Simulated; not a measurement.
**SrErAs3: from a guess to a relaxed structure**

Aim: relax a trial structure of SrErAs3 and see where it ends.

Method: DFT PBE, scalar-relativistic, plane waves, PAW; 4f electrons in the core of a trivalent norm-conserving potential.

## (1) The system as given

The structure is cubic, space group Pm-3m (No. 221). The conventional cell has a = 4.772 Å, b = 4.772 Å, c = 4.772 Å, α = 90.00°, β = 90.00°, γ = 90.00°. Sr (site symmetry m-3m) is surrounded by 12 As at 3.37 Å. Er (site symmetry m-3m) is surrounded by 6 As at 2.39 Å. As (site symmetry 4/mmm) is surrounded by 2 Er at 2.39 Å and 4 Sr at 3.37 Å.

Coordinates:

```
Sr Er As
1.0
     4.77200    0.00000    0.00000
     0.00000    4.77200    0.00000
     0.00000    0.00000    4.77200
Sr Er As
1 1 3
Direct
  0.50000 0.50000 0.50000
  0.00000 0.00000 0.00000
  0.50000 0.00000 0.00000
  0.00000 0.50000 0.00000
  0.00000 0.00000 0.50000
```

A structure generator made this guess: species swapped into a database cell of RbCuBr3 (Pm-3m, No. 221), with Sr on the Rb sites, Er on the Cu sites and As on the Br sites. The dimensions are guesses.

## (2) Probe: one point on a coarse mesh

Input file input.yaml:

```yaml
crystal:
  lattice:
    - [4.77199744, 0.0, 0.0]
    - [0.0, 4.77199744, 0.0]
    - [0.0, 0.0, 4.77199744]
  atoms:
    - { symbol: Sr, position: [0.5, 0.5, 0.5] }
    - { symbol: Er, position: [0.0, 0.0, 0.0] }
    - { symbol: As, position: [0.5, 0.0, 0.0] }
    - { symbol: As, position: [0.0, 0.5, 0.0] }
    - { symbol: As, position: [0.0, 0.0, 0.5] }
basis:
  ecutwfc: 770
kpoints:
  mp_grid: { grid: [4, 4, 4] }
hamiltonian:
  xc: pbe
  pseudopotentials:
    kind: paw
    paw: { Er: "pseudopotentials/pbe/nc/lanthanide_3plus/Er.nc.paw" }
scf:
  occupations: { method: gaussian, width: 0.1 }
  lower_state_search: "off"
output:
  forces: true
  stress: true
  eigenvalues: true
```

Command:

```sh
dft run input.yaml --threads 1 --pin off --max-ram 2560MiB --backend cpu --events-out ev --progress --plain --runs-dir out
```

Output, cut to the lines that bear on the results:

```text
Warning: RAYON_NUM_THREADS=1 ignored (pool sized by the plan → 1); use --threads N
Er: read from a norm-conserving record beside PAW files; such a site has no one-centre terms, and under a hybrid no exact exchange with its core (scaled_semilocal), whatever hamiltonian.pseudopotentials.frozen_core_exchange says
[...]
Pseudopotentials: kind: paw
Pseudopotential: Sr, paw, valence charge 10, recommended cutoff 420 eV (normal), Sr.paw
Pseudopotential: Er, nc, valence charge 11, recommended cutoff 761.918815 eV (normal), <dir>
Pseudopotential: As, paw, valence charge 15, recommended cutoff 420 eV (normal), As.paw
Functional definition: PBE
[...]
Crystal: 5 atoms, lattice volume = 108.668 Å³
[...]
SCF converged after 9 iterations
Free energy (F): -19340.077629 eV
[...]
E sigma→0 (E₀):  -19340.064400 eV
Entropy (-TS):   -0.026458 eV (-5.292 meV/atom)
Fermi energy:    12.060886 eV
[...]
--- Forces (eV/Å), atoms counted from 1 ---
  atom   1  Sr     0.00000000     0.00000000     0.00000000
  atom   2  Er    -0.00000000     0.00000000    -0.00000000
  atom   3  As    -0.00000000     0.00000000    -0.00000000
  atom   4  As    -0.00000000     0.00000000     0.00000000
  atom   5  As     0.00000000    -0.00000000     0.00000000
[...]
--- Stress (GPa, compression-positive) ---
       29.089725       0.000000       0.000000
        0.000000      29.089725       0.000000
        0.000000      -0.000000      29.089725
  P = ⅓ Tr σ = 29.0897 GPa (290.897 kbar)
--- Band table (eV; the first three rows and the last of 10) ---
[...]
```

It took 7.8 s on 1 thread of Arm Neoverse V1, shared host; peak memory 0.43 GiB.

From the probe: pressure 29.1 GPa, largest force 0.00 eV/Å, gap on this mesh none (metal). A cheap, loose relaxation comes first.

(Continued in part 2 of 3.)
